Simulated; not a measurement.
# K4HgP2: a trial structure relaxed

Aim: relax K4HgP2 from this start, structure reported for this formula (R-3m, No. 166), and see where it ends.

Program: an electronic-structure code. Level of theory: DFT PBE, scalar-relativistic, plane waves, PAW. These are calculated values, not measurements.

## Step 1: The structure to begin with

The structure is trigonal, space group R-3m (No. 166). Conventional cell: a = 5.671 Å, b = 5.671 Å, c = 26.977 Å, α = 90.00°, β = 90.00°, γ = 120.00°. Around K (site symmetry 3m) lie 3 P at 3.39 Å and 3 Hg at 3.60 Å and 3 K at 3.77 Å. K (site symmetry 3m) has 4 P at 3.23 to 3.42 Å in its first shell of neighbours. Around Hg (site symmetry -3m) lie 2 P at 2.38 Å. Around P (site symmetry 3m) lie 1 Hg at 2.38 Å and 7 K at 3.23 to 3.42 Å.

Structure file:

```
K Hg P
1.0
     2.83550    1.63708    8.99233
    -2.83550    1.63708    8.99233
     0.00000   -3.27415    8.99233
K Hg P
4 1 2
Direct
  0.38910 0.38910 0.38910
  0.61090 0.61090 0.61090
  0.20800 0.20800 0.20800
  0.79200 0.79200 0.79200
  0.00000 0.00000 0.00000
  0.08830 0.08830 0.08830
  0.91170 0.91170 0.91170
```

## Step 2: Quick check of gap, pressure and forces

File input.yaml:

```yaml
crystal:
  lattice:
    - [2.835499986, 1.6370766802, 8.99233]
    - [-2.835499986, 1.6370766802, 8.99233]
    - [0.0, -3.2741533604, 8.99233]
  atoms:
    - { symbol: K, position: [0.3891, 0.3891, 0.3891] }
    - { symbol: K, position: [0.6109, 0.6109, 0.6109] }
    - { symbol: K, position: [0.208, 0.208, 0.208] }
    - { symbol: K, position: [0.792, 0.792, 0.792] }
    - { symbol: Hg, position: [0.0, 0.0, 0.0] }
    - { symbol: P, position: [0.0883, 0.0883, 0.0883] }
    - { symbol: P, position: [0.9117, 0.9117, 0.9117] }
basis:
  ecutwfc: 420
kpoints:
  mp_grid: { grid: [6, 6, 6] }
hamiltonian:
  xc: pbe
scf:
  occupations: { method: gaussian, width: 0.1 }
  lower_state_search: "off"
output:
  forces: true
  stress: true
  eigenvalues: true
```

Command:

```sh
$ dft run input.yaml --threads 1 --pin off --max-ram 2560MiB --backend cpu --events-out ev --progress --plain --runs-dir out
```

The program printed, cut to the lines that bear on the results:

```text
Warning: RAYON_NUM_THREADS=1 ignored (pool sized by the plan → 1); use --threads N
[...]
Pseudopotentials: kind: paw
Pseudopotential: K, paw, valence charge 9, recommended cutoff 420 eV (normal), K.paw
Pseudopotential: Hg, paw, valence charge 20, recommended cutoff 420 eV (normal), Hg.paw
Pseudopotential: P, paw, valence charge 5, recommended cutoff 420 eV (normal), P.paw
Functional definition: PBE
[...]
Crystal: 7 atoms, lattice volume = 250.451 Å³
Basis set: ecut = 420 eV, 4891 PW (Γ), FFT grids on a1−a3, a2−a3, a3, exchange–correlation on 80×80×128 points (8 copies of the dense FFT grid, shifted against one another)
Bands: 40, of which v1, the nominal top of the filled ones, is band 33 counted from 1 (32 counted from 0)
Symmetry: 12 space group operations
Space group: R-3m (ITA 166), of the structure as read, at distance tolerance 6.3e-5 Å
k-points: 32 of 216
[...]
SCF iter   1: F=—  HF=-21478.692462 eV  |F-HF|=—  |Δ(HF+E_count)|=         —  Δρ=1.09e-3  dr2=7.12e-3  ethr=1.77e-3  ⟨swp⟩=10.3  Hψ=6232  notcnv=0
[...]
SCF iter   8: F=-21478.692977 eV  HF=-21478.692977 eV  |F-HF|=7.75e-9  |Δ(HF+E_count)|=   1.82e-7  Δρ=1.24e-6  dr2=6.96e-9  ethr=1.52e-10  ⟨swp⟩=10.3  Hψ=5237  notcnv=0
[...]
SCF converged after 8 iterations
Free energy (F): -21478.692977 eV
[...]
E sigma→0 (E₀):  -21478.692977 eV
Fermi energy:    4.748741 eV
[...]
--- Forces (eV/Å), atoms counted from 1 ---
  atom   1  K      0.00000000     0.00000000     0.04866551
  atom   2  K      0.00000000    -0.00000000    -0.04866551
  atom   3  K      0.00000000     0.00000000    -0.02585114
  atom   4  K      0.00000000    -0.00000000     0.02585114
  atom   5  Hg    -0.00000000     0.00000000    -0.00000000
  atom   6  P     -0.00000000     0.00000000     0.25821804
  atom   7  P      0.00000000    -0.00000000    -0.25821804
[...]
--- Stress (GPa, compression-positive) ---
        0.277215       0.000000      -0.000000
        0.000000       0.277215       0.000000
        0.000000       0.000000       1.220736
  P = ⅓ Tr σ = 0.5917 GPa (5.917 kbar)
--- Band table (eV; the first three rows and the last of 32) ---
[...]
```

Run time: 15 s. Hardware: 1 thread of Arm Neoverse V2, shared host; peak memory 0.56 GiB.

Read-out: pressure 0.6 GPa, largest force 0.26 eV/Å, gap on this mesh 1.01 eV.

## Step 3: Relaxing cell and atoms

input.yaml: that of step 2 with these lines changed.

```diff
@@ -20,4 +20,3 @@
 scf:
-  occupations: { method: gaussian, width: 0.1 }
-  lower_state_search: "off"
+  occupations: { method: gaussian, width: 0.02 }
 output:
@@ -26 +25,6 @@
   eigenvalues: true
+relax:
+  adjacent_minimum: "off"
+  f_tol: 0.01
+  max_steps: 80
+  cell: { stress_tol: 0.05 }
```

Command:

```sh
$ dft run input.yaml --threads 1 --pin off --max-ram 2560MiB --backend cpu --events-out ev --progress --plain --runs-dir out
```

The program printed:

```text
Warning: RAYON_NUM_THREADS=1 ignored (pool sized by the plan → 1); use --threads N
basis.fft_grid_basis auto: the FFT boxes are laid along the combinations [[1, 0, -1], [0, 1, -1], [0, 0, 1]] of the cell's own vectors, 5.671, 5.671 and 9.570 Å long. The dense box has 40×40×64 points. Along the cell's own vectors, as sized, it would have 64×64×64, 2.56 times as many. Of the 12 symmetry operations that the crystal satisfies within crystal.symmetry.tolerance (time reversal apart; of a slab, those that keep its plane) the dense box along the cell's own vectors carries 12, and the one as laid loses 8 of those. basis.fft_grid_basis: typed keeps the cell's own vectors: state it where this run's energies or levels are differenced outside the engine with another run's, or held beside a run that keeps those vectors.
Engine: dft, aarch64-unknown-linux-gnu
[... 5 set-up lines as earlier in the session ...]
  parameter kappa = 0.804
  parameter beta = 0.06672455060314922
  exchange = pbe_x(kappa = kappa, mu = beta*pi^2/3)
  correlation = pbe_c(beta = beta)
Crystal: 7 atoms, lattice volume = 250.451 Å³
Basis set: ecut = 420 eV, 4891 PW (Γ), FFT grids on a1−a3, a2−a3, a3, exchange–correlation on 80×80×128 points (8 copies of the dense FFT grid, shifted against one another)
Bands: 40, of which v1, the nominal top of the filled ones, is band 33 counted from 1 (32 counted from 0)
[... 2 set-up lines as earlier in the session ...]
k-points: 32 of 216
Non-local potential: K, projectors of the file, l = 0: 3, l = 1: 2, l = 2: 2
Non-local potential: Hg, projectors of the file, l = 0: 3, l = 1: 2, l = 2: 2, l = 3: 1
Non-local potential: P, projectors of the file, l = 0: 2, l = 1: 2, l = 2: 2
PAW form: soft (Blöchl's): semilocal exchange-correlation on the pseudo side does not see the compensation charge
PAW one-centre angular grid: K, 110 points (default); XC on 64 Gauss nodes
PAW one-centre angular grid: Hg, 590 points (default); XC on 64 Gauss nodes
PAW one-centre angular grid: P, 110 points (default); XC on 64 Gauss nodes
Initial density: superposition of atomic densities (neutral atoms: chi_scale 0, normalization atom), corrected by the library's trained network
Initial wavefunctions: pseudopotential atomic-orbital guess
Functional: x = pbe(κ = 0.804, μ = 0.2195149727645171), c = pbe(β = 0.06672455060314922)
SCF iter   1: F=—  HF=-21478.692592 eV  |F-HF|=—  |Δ(HF+E_count)|=         —  Δρ=1.08e-3  dr2=7.04e-3  ethr=1.77e-3  ⟨swp⟩=11.5  Hψ=6434  notcnv=0  defer=1
preconditioner: auto → Resta (q_TF=auto, 2.185 Å⁻¹)  ε∞=2.8  [insulator: Δε(μ)=0.985 eV  Ē_g=12.269 eV  σ=0.020 eV  W_gap=1.00  n_scr=36 (ndim 8)  ℏωp=16.6 eV  f_vac=0.132  D(μ)=0.00/eV (n_scr^D=0)  ε∞_Penn≈2.8]
SCF iter   2: F=—  HF=-21478.692773 eV  |F-HF|=—  |Δ(HF+E_count)|=   1.82e-4  Δρ=5.40e-4  dr2=2.11e-3  ethr=1.07e-5  ⟨swp⟩=3.2  Hψ=2477  notcnv=0  defer=67
SCF iter   3: F=—  HF=-21478.692704 eV  |F-HF|=—  |Δ(HF+E_count)|=   6.93e-5  Δρ=2.36e-4  dr2=3.01e-4  ethr=3.20e-6  ⟨swp⟩=2.0  Hψ=1598  notcnv=0  defer=67
SCF iter   4: F=—  HF=-21478.692753 eV  |F-HF|=—  |Δ(HF+E_count)|=   4.86e-5  Δρ=1.07e-4  dr2=5.67e-5  ethr=4.56e-7  ⟨swp⟩=2.0  Hψ=1434  notcnv=0  defer=67
SCF iter   5: F=—  HF=-21478.692970 eV  |F-HF|=—  |Δ(HF+E_count)|=   2.17e-4  Δρ=3.41e-5  dr2=1.13e-5  ethr=8.59e-8  ⟨swp⟩=2.2  Hψ=1743  notcnv=0  defer=67
SCF iter   6: F=—  HF=-21478.692975 eV  |F-HF|=—  |Δ(HF+E_count)|=   5.36e-6  Δρ=1.50e-5  dr2=1.19e-6  ethr=1.71e-8  ⟨swp⟩=2.1  Hψ=1580  notcnv=0  defer=67
SCF iter   7: F=—  HF=-21478.692977 eV  |F-HF|=—  |Δ(HF+E_count)|=   1.91e-6  Δρ=4.68e-6  dr2=1.01e-7  ethr=1.80e-9  ⟨swp⟩=2.8  Hψ=2110  notcnv=0  defer=67
SCF iter   8: F=-21478.692977 eV  HF=-21478.692977 eV  |F-HF|=7.49e-9  |Δ(HF+E_count)|=   1.82e-7  Δρ=1.19e-6  dr2=6.15e-9  ethr=1.52e-10  ⟨swp⟩=12.7  Hψ=5792  notcnv=0
SCF 1 converged in 8 iterations: F = -21478.692977 eV  dr2 = 6.15e-9
relax step   1: F+E_penalty+E_count = -21478.69297707 eV  Δ(F+E_penalty+E_count) = +0.000e0 eV  max|allowed force component| = 2.582e-1 eV/Å  Δτ_max = 0.0000 Å  P = +0.592 GPa  Ω = 250.451 Å³  (8 SCF iters, dr2 threshold 1.00e-7 eV, accepted)
Crystal: 7 atoms, lattice volume = 253.855 Å³
Basis set: ecut = 420 eV, 4969 PW (Γ), FFT grids on a1−a3, a2−a3, a3, exchange–correlation on 80×80×128 points (8 copies of the dense FFT grid, shifted against one another)
Initial density: handed on by an earlier stage of this run
Initial wavefunctions: those handed on with the density
iter 1 solved again at ethr=1.39e-5 eV; its pass at ethr=3.10e-3 eV (dr2=9.20e-3 eV) is discarded
SCF iter   1: F=—  HF=-21478.712044 eV  |F-HF|=—  |Δ(HF+E_count)|=         —  Δρ=1.51e-3  dr2=8.90e-3  ethr=1.39e-5  ⟨swp⟩=2.9  Hψ=6977  notcnv=0
preconditioner: auto → Resta (q_TF=auto, 2.180 Å⁻¹)  ε∞=2.8  [insulator: Δε(μ)=0.962 eV  Ē_g=12.235 eV  σ=0.020 eV  W_gap=1.00  n_scr=36 (ndim 8)  ℏωp=16.5 eV  f_vac=0.135  D(μ)=0.00/eV (n_scr^D=0)  ε∞_Penn≈2.8]
SCF iter   2: F=—  HF=-21478.709302 eV  |F-HF|=—  |Δ(HF+E_count)|=   2.74e-3  Δρ=4.98e-4  dr2=7.47e-4  ethr=1.35e-5  ⟨swp⟩=2.1  Hψ=2270  notcnv=0
SCF iter   3: F=—  HF=-21478.709142 eV  |F-HF|=—  |Δ(HF+E_count)|=   1.61e-4  Δρ=1.84e-4  dr2=7.70e-5  ethr=1.13e-6  ⟨swp⟩=2.1  Hψ=1959  notcnv=0
SCF iter   4: F=—  HF=-21478.709330 eV  |F-HF|=—  |Δ(HF+E_count)|=   1.89e-4  Δρ=5.71e-5  dr2=1.46e-5  ethr=1.17e-7  ⟨swp⟩=2.4  Hψ=1720  notcnv=0
SCF iter   5: F=—  HF=-21478.709334 eV  |F-HF|=—  |Δ(HF+E_count)|=   3.08e-6  Δρ=1.69e-5  dr2=1.70e-6  ethr=2.22e-8  ⟨swp⟩=2.0  Hψ=1632  notcnv=0
SCF iter   6: F=-21478.709336 eV  HF=-21478.709335 eV  |F-HF|=3.22e-7  |Δ(HF+E_count)|=   1.86e-6  Δρ=7.05e-6  dr2=2.23e-7  ethr=1.06e-9  ⟨swp⟩=8.5  Hψ=5562  notcnv=0
SCF 2 converged in 6 iterations: F = -21478.709336 eV  dr2 = 2.23e-7
relax step   2: F+E_penalty+E_count = -21478.70933573 eV  Δ(F+E_penalty+E_count) = -1.636e-2 eV  max|allowed force component| = 1.518e-2 eV/Å  Δτ_max = 0.0411 Å  P = +0.162 GPa  Ω = 253.855 Å³  energy of the carried Pulay correction = -1.965e-4 eV  (6 SCF iters, dr2 threshold 7.00e-7 eV, accepted)
Crystal: 7 atoms, lattice volume = 255.714 Å³
Basis set: ecut = 420 eV, 5029 PW (Γ), FFT grids on a1−a3, a2−a3, a3, exchange–correlation on 80×80×128 points (8 copies of the dense FFT grid, shifted against one another)
iter 1 solved again at ethr=1.32e-6 eV; its pass at ethr=3.10e-3 eV (dr2=8.73e-4 eV) is discarded
SCF iter   1: F=—  HF=-21478.710805 eV  |F-HF|=—  |Δ(HF+E_count)|=         —  Δρ=5.48e-4  dr2=1.31e-3  ethr=1.32e-6  ⟨swp⟩=3.0  Hψ=6897  notcnv=0
preconditioner: auto → Resta (q_TF=auto, 2.177 Å⁻¹)  ε∞=2.8  [insulator: Δε(μ)=0.943 eV  Ē_g=12.217 eV  σ=0.020 eV  W_gap=1.00  n_scr=36 (ndim 8)  ℏωp=16.4 eV  f_vac=0.135  D(μ)=0.00/eV (n_scr^D=0)  ε∞_Penn≈2.8]
SCF iter   2: F=—  HF=-21478.710421 eV  |F-HF|=—  |Δ(HF+E_count)|=   3.84e-4  Δρ=1.95e-4  dr2=1.20e-4  ethr=1.32e-6  ⟨swp⟩=2.0  Hψ=2080  notcnv=0
SCF iter   3: F=—  HF=-21478.710388 eV  |F-HF|=—  |Δ(HF+E_count)|=   3.30e-5  Δρ=7.89e-5  dr2=1.98e-5  ethr=1.82e-7  ⟨swp⟩=2.0  Hψ=2017  notcnv=0
SCF iter   4: F=—  HF=-21478.710561 eV  |F-HF|=—  |Δ(HF+E_count)|=   1.73e-4  Δρ=2.65e-5  dr2=2.59e-6  ethr=3.00e-8  ⟨swp⟩=2.1  Hψ=1564  notcnv=0
SCF iter   5: F=—  HF=-21478.710563 eV  |F-HF|=—  |Δ(HF+E_count)|=   1.80e-6  Δρ=7.71e-6  dr2=4.40e-7  ethr=3.92e-9  ⟨swp⟩=2.5  Hψ=2174  notcnv=0
SCF iter   6: F=-21478.710564 eV  HF=-21478.710564 eV  |F-HF|=7.50e-8  |Δ(HF+E_count)|=   4.05e-7  Δρ=3.72e-6  dr2=5.99e-8  ethr=1.52e-10  ⟨swp⟩=7.5  Hψ=5389  notcnv=0
SCF 3 converged in 6 iterations: F = -21478.710564 eV  dr2 = 5.99e-8
relax step   3: F+E_penalty+E_count = -21478.71056358 eV  Δ(F+E_penalty+E_count) = -1.228e-3 eV  max|allowed force component| = 5.356e-3 eV/Å  Δτ_max = 0.0163 Å  P = +0.033 GPa  Ω = 255.714 Å³  energy of the carried Pulay correction = -3.028e-4 eV  (6 SCF iters, dr2 threshold 1.01e-7 eV, accepted)
Basis set: ecut = 420 eV, 5029 PW (Γ), FFT grids on a1−a3, a2−a3, a3, exchange–correlation on 80×80×144 points (8 copies of the dense FFT grid, shifted against one another)
Initial wavefunctions: pseudopotential atomic-orbital guess (no wavefunctions were taken with the density)
iter 1 solved again at ethr=3.23e-6 eV; its pass at ethr=3.10e-3 eV (dr2=2.13e-3 eV) is discarded
SCF iter   1: F=—  HF=-21478.709146 eV  |F-HF|=—  |Δ(HF+E_count)|=         —  Δρ=9.71e-5  dr2=1.44e-6  ethr=3.23e-6  ⟨swp⟩=3.6  Hψ=9691  notcnv=0
eigensolver tolerance schedule: the retry pair's looser diagonalisation over-reported the residual by 1475.19 of it (diagonalisation noise at an unbounded share of the residual, at the tolerance the schedule requests for it); recorded, not acted on — ethr = c·dr2/N_el stays at c = 1.0e-1
preconditioner: auto → Resta (q_TF=auto, 2.177 Å⁻¹)  ε∞=2.8  [insulator: Δε(μ)=0.943 eV  Ē_g=12.211 eV  σ=0.020 eV  W_gap=1.00  n_scr=36 (ndim 8)  ℏωp=16.4 eV  f_vac=0.135  D(μ)=0.00/eV (n_scr^D=0)  ε∞_Penn≈2.8]
SCF iter   2: F=—  HF=-21478.710500 eV  |F-HF|=—  |Δ(HF+E_count)|=   1.35e-3  Δρ=4.90e-5  dr2=4.26e-7  ethr=2.19e-9  ⟨swp⟩=3.0  Hψ=2474  notcnv=0
SCF iter   3: F=—  HF=-21478.710780 eV  |F-HF|=—  |Δ(HF+E_count)|=   2.80e-4  Δρ=2.59e-5  dr2=1.48e-7  ethr=6.45e-10  ⟨swp⟩=2.0  Hψ=1857  notcnv=0
SCF iter   4: F=—  HF=-21478.710886 eV  |F-HF|=—  |Δ(HF+E_count)|=   1.06e-4  Δρ=2.86e-6  dr2=3.24e-8  ethr=2.23e-10  ⟨swp⟩=2.1  Hψ=2084  notcnv=0
SCF iter   5: F=—  HF=-21478.710887 eV  |F-HF|=—  |Δ(HF+E_count)|=   8.11e-7  Δρ=1.04e-6  dr2=1.07e-8  ethr=4.91e-11  ⟨swp⟩=2.1  Hψ=1624  notcnv=0
SCF iter   6: F=—  HF=-21478.710887 eV  |F-HF|=—  |Δ(HF+E_count)|=   1.17e-8  Δρ=4.65e-7  dr2=1.92e-9  ethr=1.63e-11  ⟨swp⟩=2.1  Hψ=1621  notcnv=0
SCF iter   7: F=—  HF=-21478.710887 eV  |F-HF|=—  |Δ(HF+E_count)|=   3.38e-9  Δρ=1.95e-7  dr2=3.15e-10  ethr=2.90e-12  ⟨swp⟩=3.6  Hψ=2349  notcnv=0
SCF iter   8: F=-21478.710887 eV  HF=-21478.710887 eV  |F-HF|=1.46e-11  |Δ(HF+E_count)|=  1.96e-10  Δρ=5.62e-8  dr2=3.02e-11  ethr=1.00e-12  ⟨swp⟩=4.3  Hψ=5513  notcnv=0
SCF 4 converged in 8 iterations: F = -21478.710887 eV  dr2 = 3.02e-11
relax step   4: F+E_penalty+E_count = -21478.71088706 eV  Δ(F+E_penalty+E_count) = -3.235e-4 eV  max|allowed force component| = 5.349e-3 eV/Å  Δτ_max = 0.0000 Å  P = +0.034 GPa  Ω = 255.714 Å³  stress off target by 4.30e-2 GPa  SCF on the basis re-selected at this cell (its energy is not comparable with the rows above)  (8 SCF iters)
basis re-selected at this cell: Δ(F+E_penalty+E_count) = -3.235e-4 eV, ΔP = +0.001 GPa vs the last step (what re-selecting the basis moved, of the pressure what is left beyond the Pulay correction that the steps carried, after the strain that the cell walked since its last selection, with what the two solves' SCF thresholds leave and, on support functions, any second-order correction that the steps lacked; it is no measure of the basis error at this ecutwfc). The dense FFT grid was sized anew with the basis: this SCF ran on 40×40×72 points, the steps before it on 40×40×64, so part of this shift can come from that change (see relax.cell in the input reference). This SCF's stress stands 4.30e-2 GPa from its target on what of the cell is left free (relax.cell.stress_tol is 5.00e-2 GPa) and its largest allowed force component is 5.35e-3 eV/Å (relax.f_tol is 1.00e-2 eV/Å): within both
SCF converged after 8 iterations
Free energy (F): -21478.710887 eV
Harris-Foulkes:  -21478.710887 eV  (|F-HF|=1.46e-11)
Internal energy: -21478.710887 eV  (E = F + TS)
E sigma→0 (E₀):  -21478.710887 eV
Fermi energy:    4.537739 eV
--- Per-component energies (eV) ---
  E_band       = -1039.038712
  E_kinetic    = 1757.169612
  E_local      = -7163.853685  (includes V_loc(G=0)·N_el)
  E_nonlocal   = 188.488058
  E_hartree    = 2896.106494
  E_xc         = -883.679554
  E_vxc        = -1042.764200  (∫ρ·V_xc dr)
  E_paw        = -14209.125436  (= ΣΔE_a)
  E_vpaw       = -570.292556  (= ΣTr[D̂ρ^β])
  E_aug_tail   = 0.000914  (compensation charges beyond the density's cutoff)
  E_ewald      = -4063.817290
  E_smearing   = -0.000000  (= −TS)
  E_closure    = 0.000000  (closes the sum)
  Σ components = -21478.710887   (vs F -21478.710887, Δ=0.00e0)
--- Forces (eV/Å), atoms counted from 1 ---
  atom   1  K      0.00000000     0.00000000    -0.00008351
  atom   2  K     -0.00000000    -0.00000000     0.00008351
  atom   3  K      0.00000000     0.00000000     0.00534891
  atom   4  K     -0.00000000    -0.00000000    -0.00534891
  atom   5  Hg     0.00000000    -0.00000000    -0.00000000
  atom   6  P     -0.00000000     0.00000000     0.00232506
  atom   7  P      0.00000000    -0.00000000    -0.00232506
  max |Σ_I F_I| component: 2.78e-17 eV/Å
--- Stress (GPa, compression-positive) ---
        0.043041       0.000000       0.000000
        0.000000       0.043041       0.000000
        0.000000       0.000000       0.015101
  P = ⅓ Tr σ = 0.0337 GPa (0.337 kbar)
--- Band table (eV; the first three rows and the last of 32) ---
  k-point 0: bands = ["-110.8175", "-59.2984", "-59.2140", "-59.2140", "-26.5216", "-26.5181", "-26.3926", "-26.3744", "-10.1296", "-10.1010", "-10.0338", "-10.0338", "-10.0094", "-10.0094", "-9.9392", "-9.8992", "-9.8992", "-9.8806", "-9.8325", "-9.8325", "-5.5486", "-4.2256", "-2.7451", "-2.7451", "-2.5525", "-2.5525", "-2.3572", "0.2017", "2.9843", "3.3241", "3.3241", "3.9922", "3.9922", "5.0079", "7.0871", "7.0871", "7.1614", "7.4930", "7.9769", "8.4394"]
  k-point 1: bands = ["-110.8175", "-59.2984", "-59.2140", "-59.2140", "-26.5209", "-26.5179", "-26.3919", "-26.3758", "-10.1316", "-10.1087", "-10.0379", "-10.0360", "-10.0261", "-10.0173", "-9.9304", "-9.9145", "-9.8940", "-9.8570", "-9.8347", "-9.8279", "-5.5286", "-4.2105", "-2.7480", "-2.7439", "-2.5536", "-2.5498", "-2.3277", "0.2398", "2.9679", "3.0816", "3.3486", "3.8539", "4.0019", "5.4441", "6.3819", "7.0409", "7.5079", "7.8456", "7.8897", "8.3979"]
  k-point 2: bands = ["-110.8175", "-59.2984", "-59.2140", "-59.2140", "-26.5194", "-26.5175", "-26.3899", "-26.3793", "-10.1397", "-10.1209", "-10.0490", "-10.0456", "-10.0424", "-10.0314", "-9.9401", "-9.9042", "-9.8853", "-9.8508", "-9.8192", "-9.8190", "-5.4901", "-4.1799", "-2.7541", "-2.7417", "-2.5564", "-2.5444", "-2.2663", "0.3203", "2.7050", "3.0236", "3.3982", "3.6179", "4.0209", "5.7773", "6.1508", "6.9399", "7.2670", "7.5279", "8.0664", "8.6422"]
  k-point 31: bands = ["-110.8175", "-59.2984", "-59.2140", "-59.2140", "-26.5212", "-26.5184", "-26.3926", "-26.3743", "-10.1313", "-10.0979", "-10.0242", "-10.0242", "-10.0209", "-10.0209", "-9.9358", "-9.8957", "-9.8957", "-9.8862", "-9.8340", "-9.8340", "-5.5129", "-4.3055", "-2.7453", "-2.7453", "-2.5525", "-2.5525", "-2.3036", "0.2891", "2.6102", "3.3601", "3.3601", "3.9448", "3.9448", "6.0883", "6.2500", "7.0936", "7.0936", "7.3822", "7.9108", "8.4108"]
--- Relaxed structure (3 steps of the walk, 3 accepted, 1 SCFs on fresh bases) ---
  F+E_penalty+E_count = -21478.71088706 eV   max|allowed force component| = 5.349e-3 eV/Å   (the final SCF, on the basis selected at the relaxed cell)
  cell:  # Å, volume = 255.7144 Å³
    - [2.847703868682529, 1.6441225951561966, 9.102797853729392]
    - [-2.847703868682529, 1.6441225951561966, 9.102797853729392]
    - [2.4985914406460566e-34, -3.2882451903123933, 9.102797853729392]
  atoms:
    - { symbol: K, position: [0.3912302294644598, 0.3912302294644598, 0.3912302294644598] }
    - { symbol: K, position: [0.6087697705355404, 0.6087697705355404, 0.6087697705355404] }
    - { symbol: K, position: [0.20711386435513623, 0.20711386435513623, 0.20711386435513623] }
    - { symbol: K, position: [0.792886135644864, 0.792886135644864, 0.792886135644864] }
    - { symbol: Hg, position: [-9.186259824586017e-21, -9.186259824586017e-21, -9.186259824586035e-21] }
    - { symbol: P, position: [0.08843573501034603, 0.08843573501034603, 0.08843573501034603] }
    - { symbol: P, position: [0.9115642649896539, 0.9115642649896539, 0.9115642649896539] }
```

It took 73 s on 1 thread of Arm Neoverse V2, shared host; peak memory 0.6 GiB.

Relaxation path:

| step | E - E(step 1) (eV/cell) | largest force component (eV/Å) | pressure (GPa) | volume (Å³) |
| --- | --- | --- | --- | --- |
| 1 | 0.0000 | 0.2582 | 0.59 | 250.45 |
| 2 | -0.0164 | 0.0152 | 0.16 | 253.85 |
| 3 | -0.0176 | 0.0054 | 0.03 | 255.71 |
| 4 | -0.0179 | 0.0053 | 0.03 | 255.71 |

Step 1 is the start. Step 4 repeats the geometry before it on a plane-wave basis chosen anew for that cell, so its energy need not be comparable with the rows above.

Lengths and angles in the start's conventional setting:

|  | before | after | change |
| --- | --- | --- | --- |
| a (Å) | 5.671 | 5.695 | +0.4 % |
| b (Å) | 5.671 | 5.695 | +0.4 % |
| c (Å) | 26.977 | 27.308 | +1.2 % |
| volume (Å³/atom) | 35.78 | 36.53 | +2.1 % |
| shortest distance (Å) | 2.382 | 2.415 | +1.4 % |
| space group (0.01 Å) | R-3m | R-3m | same |

The run keeps the 12 symmetry operations of the start, so it could not have lowered the symmetry.

(Continued in part 2 of 2.)
